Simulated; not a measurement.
**LiPb: response to strain**

Aim: deform LiPb (equal xx and yy strain of +2 %) and compute stress, forces and field gradients with LAPW, PAW and all-electron datasets made for the crystal.

Computed with an electronic-structure code (DFT LDA, scalar-relativistic, unless a step's input says otherwise).

## Step 1: The starting structure

Symmetry: Pm-3m, No. 221, cubic system. Conventional cell: a = 3.522 Å, b = 3.522 Å, c = 3.522 Å, α = 90.00°, β = 90.00°, γ = 90.00°. Li (site symmetry m-3m) is surrounded by 8 Pb at 3.05 Å. Pb (site symmetry m-3m) has 8 Li at 3.05 Å as nearest neighbours.

Structure file:

```
CELL_PARAMETERS angstrom
3.52200 0.00000 0.00000
0.00000 3.52200 0.00000
0.00000 0.00000 3.52200
ATOMIC_POSITIONS crystal
Li 0.50000 0.50000 0.50000
Pb 0.00000 0.00000 0.00000
```

Atoms are numbered in the order of the input: Li1, Pb2.

## Step 2: After the deformation

Space group Pm-3m before, P4/mmm after.

## Step 3: LAPW, all electrons

File input.yaml:

```yaml
crystal:
  lattice:
    - [3.59244, 0.0, 0.0]
    - [0.0, 3.59244, 0.0]
    - [0.0, 0.0, 3.522]
  atoms:
    - { symbol: Li, position: [0.5, 0.5, 0.5] }
    - { symbol: Pb, position: [0.0, 0.0, 0.0] }
kpoints:
  mp_grid: { grid: [10, 10, 10] }
  band_path:
    path:
      - [0.0, 0.0, 0.0]
      - [0.0, 0.5, 0.0]
      - [0.5, 0.5, 0.0]
      - [0.0, 0.0, 0.0]
      - [0.0, 0.0, 0.5]
      - [0.0, 0.5, 0.5]
      - [0.5, 0.5, 0.5]
      - [0.0, 0.0, 0.5]
      - [0.0, 0.5, 0.0]
    npoints: 5
scf:
  occupations: { method: fermi_dirac, width: 0.03 }
hamiltonian:
  xc: lda
  pseudopotentials: { kind: all_electron, lapw: { basis_error: 0.0005 } }
output:
  forces: true
  stress: true
  eigenvalues: true
```

The run is started by

```console
$ dft run input.yaml --threads 1 --pin off --max-ram 3072MiB --backend cpu --events-out ev --progress --plain --runs-dir out
```

What it wrote, shortened:

```text
LAPW: plane waves up to 6.569 Å⁻¹, error target 5.0e-4 eV per atom; small_component_spin mean_spin; Li in spheres of 1.330 Å, 3 of its electrons in bands, Dirac shells []; Pb in spheres of 1.761 Å, 36 of its electrons in bands, Dirac shells []
[...]
Pseudopotentials: kind: all_electron
Pseudopotential: Li, LAPW, valence charge 3, Koelling and Harmon's equation, gaussian nucleus
Pseudopotential: Pb, LAPW, valence charge 36, Koelling and Harmon's equation, gaussian nucleus
Functional definition: SPW92
[...]
Crystal: 2 atoms, lattice volume = 45.454 Å³
Basis set: ecut = 164.42213465264683 eV, 219 PW (Γ), exchange–correlation at level 2
Bands: 24, of which v1, the nominal top of the filled ones, is band 20 counted from 1 (19 counted from 0)
Symmetry: 16 space group operations
Space group: P4/mmm (ITA 123), of the structure as read, at distance tolerance 3.6e-5 Å
k-points: 126 of 1000
[...]
SCF iter   1: F=—  HF=-567965.084945 eV  |F-HF|=—  |Δ(HF+E_count)|=         —  Δρ=3.14e-3  dr2=3.15e-3  ethr=8.10e-6  ⟨swp⟩=3.9  Hψ=20796  notcnv=0
[...]
SCF iter   8: F=-567965.033992 eV  HF=-567965.033992 eV  |F-HF|=3.96e-9  |Δ(HF+E_count)|=   1.22e-8  Δρ=7.61e-6  dr2=3.98e-8  ethr=2.75e-9  ⟨swp⟩=2.0  Hψ=8767  notcnv=0
[...]
NSCF: frozen V_eff on 41 k-points
SCF converged after 8 iterations
Free energy (F): -567965.033992 eV
[...]
E sigma→0 (E₀):  -567965.033314 eV
Entropy (-TS):   -0.001356 eV (-0.678 meV/atom)
Fermi energy:    10.658397 eV
[...]
--- Forces (eV/Å), atoms counted from 1 ---
  atom   1  Li     0.00000000    -0.00000000     0.00000000
  atom   2  Pb     0.00000000    -0.00000000     0.00000000
[...]
--- Stress (GPa, compression-positive) ---
       -3.073699       0.000000       0.000000
        0.000000      -3.073699       0.000000
        0.000000       0.000000      -3.210914
  P = ⅓ Tr σ = -3.1194 GPa (-31.194 kbar)
--- Band table (eV; the first three rows and the last of 126) ---
  k-point 0: bands = ["-128.7156", "-117.8567", "-117.8552", "-117.8552", "-117.8551", "-117.8542", "-117.8537", "-117.8537", "-70.4049", "-70.4035", "-70.4035", "-34.9986", "-6.0576", "-6.0343", "-5.8211", "-5.8151", "-5.8151", "0.3227", "12.7910", "12.7910", "13.2232", "15.9171", [...]
[...]
```

Run time: 23 s. Hardware: 1 thread of Arm Neoverse V2, shared host; peak memory 0.42 GiB.

Read from it: pressure -3.12 GPa; no gap.

## Step 4: Frozen-core PAW

File input.yaml:

```yaml
crystal:
  lattice:
    - [3.59244, 0.0, 0.0]
    - [0.0, 3.59244, 0.0]
    - [0.0, 0.0, 3.522]
  atoms:
    - { symbol: Li, position: [0.5, 0.5, 0.5] }
    - { symbol: Pb, position: [0.0, 0.0, 0.0] }
kpoints:
  mp_grid: { grid: [10, 10, 10] }
scf:
  occupations: { method: fermi_dirac, width: 0.03 }
hamiltonian:
  xc: lda
  pseudopotentials: { kind: paw }
output:
  forces: true
  stress: true
  eigenvalues: true
  efg: { contact_densities: true }
```

The run is started by

```console
$ dft run input.yaml --threads 1 --pin off --max-ram 3072MiB --backend cpu --events-out ev --progress --plain --runs-dir out
```

What it wrote, shortened:

```text
Pb: output.efg is read without spin–orbit coupling, which moves field gradients at and beside such atoms by some per cent and up to a factor of two; PAW files take it under magnetization.noncollinear and magnetization.spin_orbit
[...]
Pseudopotentials: kind: paw
Pseudopotential: Li, paw, valence charge 3, recommended cutoff 420 eV (normal)
Pseudopotential: Pb, paw, valence charge 14, recommended cutoff 420 eV (normal)
[... 1 set-up line as earlier in the session ...]
[...]
Crystal: 2 atoms, lattice volume = 45.454 Å³
Basis set: ecut = 420 eV, 899 PW (Γ)
Bands: 13, of which v1, the nominal top of the filled ones, is band 9 counted from 1 (8 counted from 0)
[... 2 set-up lines as earlier in the session ...]
k-points: 126 of 1000
[...]
Fermi energy:    7.569341 eV
[...]
--- Forces (eV/Å), atoms counted from 1 ---
  atom   1  Li     0.00000000    -0.00000000    -0.00000000
  atom   2  Pb     0.00000000    -0.00000000    -0.00000000
[...]
--- Stress (GPa, compression-positive) ---
       -3.081541       0.000000       0.000000
        0.000000      -3.081541       0.000000
        0.000000       0.000000      -3.219517
  P = ⅓ Tr σ = -3.1275 GPa (-31.275 kbar)
--- PAW observables at the nuclei: V_zz in 10²¹ V/m², potentials from the cell's mean, atoms counted from 1 ---
  atom   1  Li V_zz =    -0.003183   η = 0.0000   by run symmetry: allowed
            electrostatic potential = -169.702357 V   contact ρ = 91.344528 e/Å³
  atom   2  Pb V_zz =    +0.931870   η = 0.0000   by run symmetry: allowed
            electrostatic potential = -17477.527433 V   contact ρ = 16468949.683433 e/Å³
--- Band table (eV; the first three rows and the last of 126) ---
  k-point 0: bands = ["-38.0562", "-9.1474", "-9.1240", "-8.9110", "-8.9052", "-8.9052", "-2.7657", "9.7026", "9.7026", "10.1347", "12.8228", "13.9946", "14.2919"]
[...]
```

Run time: 5.7 s. Hardware: 1 thread of Arm Neoverse V2, shared host; peak memory 0.4 GiB.

This run gives: pressure -3.13 GPa; no gap; Vzz Li1 0 (by symmetry or below 0.004), Pb2 0.93 (η = 0.00) (10²¹ V/m²).

## Step 5: Datasets made for this crystal

Edit input.yaml of step 4 so:

```diff
@@ -14,3 +14,3 @@
   xc: lda
-  pseudopotentials: { kind: paw }
+  pseudopotentials: { kind: all_electron, datasets: crystal }
 output:
```

The run is started by

```console
$ dft run input.yaml --threads 1 --pin off --max-ram 3072MiB --backend cpu --events-out ev --progress --plain --runs-dir out
```

What it wrote, shortened:

```text
[...]
band count auto-derived: 14 (N_el = 15.0; filled up to band 8; 12 by the electrons, moments and atoms)
Pb: output.efg is read without spin–orbit coupling, which moves field gradients at and beside such atoms by some per cent and up to a factor of two; PAW files take it under magnetization.noncollinear and magnetization.spin_orbit
[...]
[... 1 set-up line as earlier in the session ...]
Pseudopotential: Li, paw, valence charge 1, recommended cutoff 260 eV (normal), Koelling and Harmon's equation, gaussian nucleus
Pseudopotential: Pb, paw, valence charge 14, recommended cutoff 260 eV (normal), Koelling and Harmon's equation, gaussian nucleus
[... 1 set-up line as earlier in the session ...]
[...]
Crystal: 2 atoms, lattice volume = 45.454 Å³
Basis set: ecut = 260 eV, 445 PW (Γ)
Bands: 14, of which v1, the nominal top of the filled ones, is band 8 counted from 1 (7 counted from 0)
[... 1 set-up line as earlier in the session ...]
[...]
--- Forces (eV/Å), atoms counted from 1 ---
  atom   1  Li    -0.00000000    -0.00000000     0.00000000
  atom   2  Pb     0.00000000     0.00000000     0.00000000
[...]
--- Stress (GPa, compression-positive) ---
       -3.073865       0.000000       0.000000
        0.000000      -3.073865       0.000000
        0.000000       0.000000      -3.210974
  P = ⅓ Tr σ = -3.1196 GPa (-31.196 kbar)
--- PAW observables at the nuclei: V_zz in 10²¹ V/m², potentials from the cell's mean, atoms counted from 1 ---
  atom   1  Li V_zz =    -0.003307   η = 0.0000   by run symmetry: allowed
            electrostatic potential = -169.352524 V   contact ρ = 91.350765 e/Å³
  atom   2  Pb V_zz =    +0.924159   η = 0.0000   by run symmetry: allowed
            electrostatic potential = -17470.801283 V   contact ρ = 16457168.891932 e/Å³
--- Band table (eV; the first three rows and the last of 126) ---
  k-point 0: bands = ["-6.0576", "-6.0344", "-5.8210", "-5.8150", "-5.8150", "0.3227", "12.7910", "12.7910", "13.2232", "15.9171", "17.0829", "17.3804"]
[...]
```

Wall time 11 s (1 thread of Arm Neoverse V2, shared host); peak memory 0.47 GiB.

Result: pressure -3.12 GPa; no gap; Vzz Li1 0 (by symmetry or below 0.004), Pb2 0.92 (η = 0.00) (10²¹ V/m²).

## Step 6: Side by side

Stress (GPa, compression positive):

```csv
method,xx,yy,zz,yz,xz,xy
LAPW,-3.07,-3.07,-3.21,0.00,0.00,0.00
PAW,-3.08,-3.08,-3.22,0.00,0.00,0.00
crystal datasets,-3.07,-3.07,-3.21,0.00,0.00,0.00
```

| method | pressure (GPa) | Vzz Pb2 (10²¹ V/m²) | SCF cycles, all passes |
| --- | --- | --- | --- |
| LAPW | -3.12 | – | 8 |
| PAW | -3.13 | 0.93 | 6 |
| crystal datasets | -3.12 | 0.92 | 8 |

## Step 7: Outcome

| quantity | value |
| --- | --- |
| pressure | LAPW -3.12, PAW -3.13, crystal datasets -3.12 GPa |
| largest shear or deviatoric stress (LAPW) | 0.09 GPa |

In words: The largest part of the stress beyond the pressure is 0.09 GPa in size, in the zz component; the atoms are carried along and not relaxed. No run of the undeformed cell stands beside it, so the pressure holds what the given cell had before the change. PAW: stress within 0.01 GPa of LAPW. Crystal datasets: stress within 0.01 GPa of LAPW. Spin-orbit coupling is left out, though the cell holds Pb; in elements this heavy it can shift bands and gaps by tenths of an eV.
